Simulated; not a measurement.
**SrTiO3: stress in a strained cell**

Aim: deform SrTiO3 (equal xx and yy strain of -2 %) and compute stress, forces and field gradients with LAPW, PAW and all-electron datasets made for the crystal.

Program: an electronic-structure code. Level of theory: DFT PBEsol, scalar-relativistic. These are calculated values, not measurements.

## (1) The structure to begin with

Symmetry: Pm-3m, No. 221, cubic system. The conventional cell has a = 3.905 Å, b = 3.905 Å, c = 3.905 Å, α = 90.00°, β = 90.00°, γ = 90.00°. Sr (site symmetry m-3m) is surrounded by 12 O at 2.76 Å. Around Ti (site symmetry m-3m) lie 6 O at 1.95 Å. O (site symmetry 4/mmm) is surrounded by 2 Ti at 1.95 Å and 4 Sr at 2.76 Å.

As a file:

```cif
data_structure
_symmetry_space_group_name_H-M 'Pm-3m'
_symmetry_Int_Tables_number 221
_cell_length_a 3.9050
_cell_length_b 3.9050
_cell_length_c 3.9050
_cell_angle_alpha 90.000
_cell_angle_beta 90.000
_cell_angle_gamma 90.000
_cell_volume 59.55
loop_
_atom_site_label
_atom_site_type_symbol
_atom_site_symmetry_multiplicity
_atom_site_Wyckoff_symbol
_atom_site_fract_x
_atom_site_fract_y
_atom_site_fract_z
_atom_site_occupancy
Sr1 Sr 1 a 0.00000 0.00000 0.00000 1
Ti1 Ti 1 b 0.50000 0.50000 0.50000 1
O1 O 3 c 0.00000 0.50000 0.50000 1
```

The file gives the conventional cell by its symmetry; the runs use the cell typed in the input.

Atoms are numbered in the order of the input: Sr1, Ti2, O3, O4, O5.

## (2) After the deformation

Space group Pm-3m before, P4/mmm after.

## (3) LAPW, all electrons

input.yaml reads:

```yaml
crystal:
  lattice:
    - [3.8269, 0.0, 0.0]
    - [0.0, 3.8269, 0.0]
    - [0.0, 0.0, 3.905]
  atoms:
    - { symbol: Sr, position: [0.0, 0.0, 0.0] }
    - { symbol: Ti, position: [0.5, 0.5, 0.5] }
    - { symbol: O, position: [0.0, 0.5, 0.5] }
    - { symbol: O, position: [0.5, 0.0, 0.5] }
    - { symbol: O, position: [0.5, 0.5, 0.0] }
kpoints:
  mp_grid: { grid: [7, 7, 7] }
  band_path:
    path:
      - [0.0, 0.0, 0.0]
      - [0.0, 0.5, 0.0]
      - [0.5, 0.5, 0.0]
      - [0.0, 0.0, 0.0]
      - [0.0, 0.0, 0.5]
      - [0.0, 0.5, 0.5]
      - [0.5, 0.5, 0.5]
      - [0.0, 0.0, 0.5]
      - [0.0, 0.5, 0.0]
    npoints: 5
scf:
  occupations: { method: fermi_dirac, width: 0.05 }
hamiltonian:
  xc: pbesol
  pseudopotentials: { kind: all_electron, lapw: { basis_error: 0.001 } }
output:
  forces: true
  stress: true
  eigenvalues: true
```

Command:

```bash
dft run input.yaml --threads 2 --pin off --max-ram 8192MiB --backend cpu --events-out ev --progress --plain --runs-dir out
```

Output, shortened:

```text
LAPW: plane waves up to 10.542 Å⁻¹, error target 1.0e-3 eV per atom; small_component_spin mean_spin; O in spheres of 0.892 Å, 8 of its electrons in bands, Dirac shells []; Ti in spheres of 1.022 Å, 20 of its electrons in bands, Dirac shells []; Sr in spheres of 1.027 Å, 28 of its [...]
Pseudopotentials: kind: all_electron
Pseudopotential: Sr, LAPW, valence charge 28, Koelling and Harmon's equation, gaussian nucleus
Pseudopotential: Ti, LAPW, valence charge 20, Koelling and Harmon's equation, gaussian nucleus
Pseudopotential: O, LAPW, valence charge 8, Koelling and Harmon's equation, gaussian nucleus
Functional definition: PBEsol
[...]
Crystal: 5 atoms, lattice volume = 57.189 Å³
Basis set: ecut = 423.3795566368322 eV, 1157 PW (Γ), exchange–correlation at level 2
Bands: 44, of which v1, the nominal top of the filled ones, is band 36 counted from 1 (35 counted from 0)
Symmetry: 16 space group operations
Space group: P4/mmm (ITA 123), of the structure as read, at distance tolerance 3.9e-5 Å
k-points: 40 of 343
[...]
SCF iter   1: F=—  HF=-115814.389210 eV  |F-HF|=—  |Δ(HF+E_count)|=         —  Δρ=1.40e-1  dr2=1.21e1  ethr=1.69e-2  ⟨swp⟩=2.0  Hψ=11023  notcnv=0
[...]
the basis was enlarged: its passes take 2.0 MiB over the memory plan, 2 of 2 planned eigensolver slots
[...]
SCF iter  12: F=-115808.630191 eV  HF=-115808.630192 eV  |F-HF|=4.10e-8  |Δ(HF+E_count)|=   9.51e-8  Δρ=8.56e-6  dr2=7.10e-8  ethr=3.67e-10  ⟨swp⟩=3.0  Hψ=5293  notcnv=0
[...]
NSCF: frozen V_eff on 41 k-points
SCF converged after 12 iterations
Free energy (F): -115808.630191 eV
[...]
E sigma→0 (E₀):  -115808.630191 eV
Fermi energy:    12.403238 eV
[...]
--- Forces (eV/Å), atoms counted from 1 ---
  atom   1  Sr    -0.00000000     0.00000000     0.00000000
  atom   2  Ti     0.00000000     0.00000000     0.00000000
  atom   3  O      0.00000000     0.00000000     0.00000000
  atom   4  O     -0.00000000     0.00000000     0.00000000
  atom   5  O      0.00000000    -0.00000000     0.00000000
[...]
--- Stress (GPa, compression-positive) ---
        7.837274       0.000000       0.000000
        0.000000       7.837274       0.000000
        0.000000       0.000000       2.321990
  P = ⅓ Tr σ = 5.9988 GPa (59.988 kbar)
--- Band table (eV; the first three rows and the last of 40) ---
[...]
```

Run time: 46 s. Hardware: 2 threads of Arm Neoverse V1, shared host; peak memory 0.61 GiB.

This run gives: pressure 6.00 GPa; gap 1.85 eV, indirect from A to Γ.

## (4) PAW on the default files

input.yaml reads:

```yaml
crystal:
  lattice:
    - [3.8269, 0.0, 0.0]
    - [0.0, 3.8269, 0.0]
    - [0.0, 0.0, 3.905]
  atoms:
    - { symbol: Sr, position: [0.0, 0.0, 0.0] }
    - { symbol: Ti, position: [0.5, 0.5, 0.5] }
    - { symbol: O, position: [0.0, 0.5, 0.5] }
    - { symbol: O, position: [0.5, 0.0, 0.5] }
    - { symbol: O, position: [0.5, 0.5, 0.0] }
kpoints:
  mp_grid: { grid: [7, 7, 7] }
scf:
  occupations: { method: fermi_dirac, width: 0.05 }
hamiltonian:
  xc: pbesol
  pseudopotentials: { kind: paw }
output:
  forces: true
  stress: true
  eigenvalues: true
  efg: { contact_densities: true }
```

Command:

```bash
dft run input.yaml --threads 2 --pin off --max-ram 8192MiB --backend cpu --events-out ev --progress --plain --runs-dir out
```

Output:

```text
Sr: output.efg is read without spin–orbit coupling, which moves field gradients at and beside such atoms by some per cent and up to a factor of two; PAW files take it under magnetization.noncollinear and magnetization.spin_orbit
Engine: dft
Pseudopotentials: kind: paw
Pseudopotential: Sr, paw, valence charge 10, recommended cutoff 420 eV (normal)
Pseudopotential: Ti, paw, valence charge 12, recommended cutoff 420 eV (normal)
Pseudopotential: O, paw, valence charge 6, recommended cutoff 420 eV (normal)
[... 1 set-up line as earlier in the session ...]
  exchange = pbesol_x
  correlation = pbesol_c
Crystal: 5 atoms, lattice volume = 57.189 Å³
Basis set: ecut = 420 eV, 1117 PW (Γ), exchange–correlation on 54×54×54 points (8 copies of the dense FFT grid, shifted against one another)
Bands: 25, of which v1, the nominal top of the filled ones, is band 20 counted from 1 (19 counted from 0)
[... 2 set-up lines as earlier in the session ...]
k-points: 40 of 343
Non-local potential: Sr, projectors of the file, l = 0: 3, l = 1: 2, l = 2: 2
Non-local potential: Ti, projectors of the file, l = 0: 3, l = 1: 2, l = 2: 3, l = 3: 1
Non-local potential: O, projectors of the file, l = 0: 2, l = 1: 2, l = 2: 1
PAW form: soft (Blöchl's): semilocal exchange-correlation on the pseudo side does not see the compensation charge
PAW frozen core: Sr, regenerated for the run's functional, and the local potential with it (the file was generated under x = pbe(κ = 0.804, μ = 0.2195149727645171), c = pbe(β = 0.06672455060314922))
PAW frozen core: Ti, regenerated for the run's functional, and the local potential with it (the file was generated under x = pbe(κ = 0.804, μ = 0.2195149727645171), c = pbe(β = 0.06672455060314922))
PAW frozen core: O, regenerated for the run's functional, and the local potential with it (the file was generated under x = pbe(κ = 0.804, μ = 0.2195149727645171), c = pbe(β = 0.06672455060314922))
PAW one-centre angular grid: Sr, 110 points (default); XC on 64 Gauss nodes
PAW one-centre angular grid: Ti, 590 points (default); XC on 64 Gauss nodes
PAW one-centre angular grid: O, 110 points (default); XC on 64 Gauss nodes
Initial density: superposition of atomic densities (neutral atoms: chi_scale 0, normalization atom), corrected by the library's trained network
Initial wavefunctions: pseudopotential atomic-orbital guess
Functional: x = pbesol(κ = 0.804, μ = 0.12345679012345678), c = pbesol(β = 0.046)
SCF iter   1: F=—  HF=-7657.227280 eV  |F-HF|=—  |Δ(HF+E_count)|=         —  Δρ=1.65e-2  dr2=1.29e-1  ethr=1.77e-3  ⟨swp⟩=6.4  Hψ=5174  notcnv=0
preconditioner: auto → Resta (q_TF=auto, 2.570 Å⁻¹)  ε∞=5.7  [insulator: Δε(μ)=1.765 eV  Ē_g=12.470 eV  σ=0.050 eV  W_gap=1.00  n_scr=18 (ndim 8)  ℏωp=26.9 eV  f_vac=0.000  D(μ)=0.00/eV (n_scr^D=0)  ε∞_Penn≈5.7]
SCF iter   2: F=—  HF=-7657.200633 eV  |F-HF|=—  |Δ(HF+E_count)|=   2.66e-2  Δρ=4.31e-3  dr2=1.14e-2  ethr=3.22e-4  ⟨swp⟩=2.0  Hψ=1768  notcnv=0  defer=30
SCF iter   3: F=—  HF=-7657.198781 eV  |F-HF|=—  |Δ(HF+E_count)|=   1.85e-3  Δρ=1.28e-3  dr2=8.90e-4  ethr=2.85e-5  ⟨swp⟩=2.0  Hψ=1294  notcnv=0  defer=30
SCF iter   4: F=—  HF=-7657.198679 eV  |F-HF|=—  |Δ(HF+E_count)|=   1.02e-4  Δρ=1.08e-4  dr2=3.24e-6  ethr=2.23e-6  ⟨swp⟩=2.0  Hψ=1206  notcnv=0  defer=30
SCF iter   5: F=—  HF=-7657.198456 eV  |F-HF|=—  |Δ(HF+E_count)|=   2.23e-4  Δρ=2.70e-5  dr2=2.80e-7  ethr=8.09e-9  ⟨swp⟩=2.3  Hψ=1785  notcnv=0  defer=30
SCF iter   6: F=-7657.198456 eV  HF=-7657.198456 eV  |F-HF|=1.58e-8  |Δ(HF+E_count)|=   3.20e-7  Δρ=5.92e-6  dr2=2.40e-8  ethr=2.50e-10  ⟨swp⟩=9.2  Hψ=4862  notcnv=0
SCF 1 converged in 6 iterations: F = -7657.198456 eV  dr2 = 2.40e-8
SCF converged after 6 iterations
Free energy (F): -7657.198456 eV
Harris-Foulkes:  -7657.198456 eV  (|F-HF|=1.58e-8)
Internal energy: -7657.198456 eV  (E = F + TS)
E sigma→0 (E₀):  -7657.198456 eV
Fermi energy:    11.381404 eV
--- Per-component energies (eV) ---
  E_band       = -184.854379
  E_kinetic    = 1049.942089
  E_local      = -2329.921375  (includes V_loc(G=0)·N_el)
  E_nonlocal   = 351.806765
  E_hartree    = 814.603538
  E_xc         = -492.050625
  E_vxc        = -570.399183  (∫ρ·V_xc dr)
  E_paw        = -4121.724344  (= ΣΔE_a)
  E_vpaw       = -315.500329  (= ΣTr[D̂ρ^β])
  E_aug_tail   = 0.007549  (compensation charges beyond the density's cutoff)
  E_ewald      = -2930.241647
  E_core_change = 0.379595  (= ΣΔE_core)
  E_smearing   = -0.000000  (= −TS)
  E_closure    = -0.000000  (closes the sum)
  Σ components = -7657.198456   (vs F -7657.198456, Δ=0.00e0)
--- Forces (eV/Å), atoms counted from 1 ---
  atom   1  Sr     0.00000000     0.00000000     0.00000000
  atom   2  Ti     0.00000000     0.00000000     0.00000000
  atom   3  O      0.00000000    -0.00000000     0.00000000
  atom   4  O      0.00000000     0.00000000     0.00000000
  atom   5  O      0.00000000     0.00000000     0.00000000
  max |Σ_I F_I| component: 9.15e-29 eV/Å
--- Stress (GPa, compression-positive) ---
        7.867805       0.000000       0.000000
        0.000000       7.867805       0.000000
        0.000000       0.000000       2.337098
  P = ⅓ Tr σ = 6.0242 GPa (60.242 kbar)
--- PAW observables at the nuclei: V_zz in 10²¹ V/m², potentials from the cell's mean, atoms counted from 1 ---
  atom   1  Sr V_zz =    +0.325026   η = 0.0000   by run symmetry: allowed
            electrostatic potential = -5513.337078 V   contact ρ = 400379.207379 e/Å³
  atom   2  Ti V_zz =    +2.133327   η = 0.0000   by run symmetry: allowed
            electrostatic potential = -2529.916396 V   contact ρ = 56646.738700 e/Å³
  atom   3  O  V_zz =    -0.539042   η = 0.4032   by run symmetry: allowed
            electrostatic potential = -626.790999 V   contact ρ = 2143.488738 e/Å³
  atom   4  O  V_zz =    -0.539042   η = 0.4032   by run symmetry: allowed
            electrostatic potential = -626.790999 V   contact ρ = 2143.488738 e/Å³
  atom   5  O  V_zz =    +1.271262   η = 0.0000   by run symmetry: allowed
            electrostatic potential = -626.795529 V   contact ρ = 2143.366163 e/Å³
--- Band table (eV; the first three rows and the last of 40) ---
  k-point 0: bands = ["-45.5226", "-22.0274", "-21.9446", "-21.9446", "-21.9176", "-7.0713", "-6.0750", "-5.9813", "-4.0886", "-4.0558", "-4.0558", "7.4880", "7.6027", "7.6027", "9.1250", "9.1990", "9.1990", "10.0949", "10.1216", "10.1216", "12.3246", "12.3246", "12.3610", "15.0114", "15.1735"]
  k-point 1: bands = ["-45.5223", "-22.0534", "-21.9439", "-21.9439", "-21.9005", "-7.1015", "-6.0674", "-5.9640", "-4.0464", "-4.0464", "-3.9431", "7.2439", "7.5798", "7.5798", "8.9449", "8.9458", "8.9458", "9.4729", "10.0000", "10.0000", "12.3925", "12.7800", "12.7800", "15.1984", "15.6229"]
  k-point 2: bands = ["-45.5217", "-22.0999", "-21.9425", "-21.9425", "-21.8738", "-7.2212", "-6.0501", "-5.8159", "-4.0249", "-4.0249", "-3.6608", "6.6725", "7.5304", "7.5304", "8.4618", "8.4642", "8.4642", "8.5841", "9.8404", "9.8404", "12.4655", "13.6272", "13.6272", "15.2172", "16.6226"]
  k-point 39: bands = ["-45.5178", "-22.0292", "-22.0278", "-21.9819", "-21.9500", "-5.7970", "-5.6436", "-5.6297", "-4.3408", "-4.3125", "-4.1921", "5.8020", "6.1016", "6.2971", "6.4227", "6.5936", "6.6543", "10.2438", "10.2823", "10.3667", "15.0354", "15.0489", "15.1435", "17.6855", "17.6967"]
```

Run time: 3.3 s. Hardware: 2 threads of Arm Neoverse V1, shared host; peak memory 0.4 GiB.

Read from it: pressure 6.02 GPa; gap on the k mesh 1.96 eV (an odd mesh misses the zone boundary); Vzz Sr1 0.33 (η = 0.00), Ti2 2.13 (η = 0.00), O3 -0.54 (η = 0.40), O5 1.27 (η = 0.00) (10²¹ V/m²).

(Part 1 of 2 ends here.)
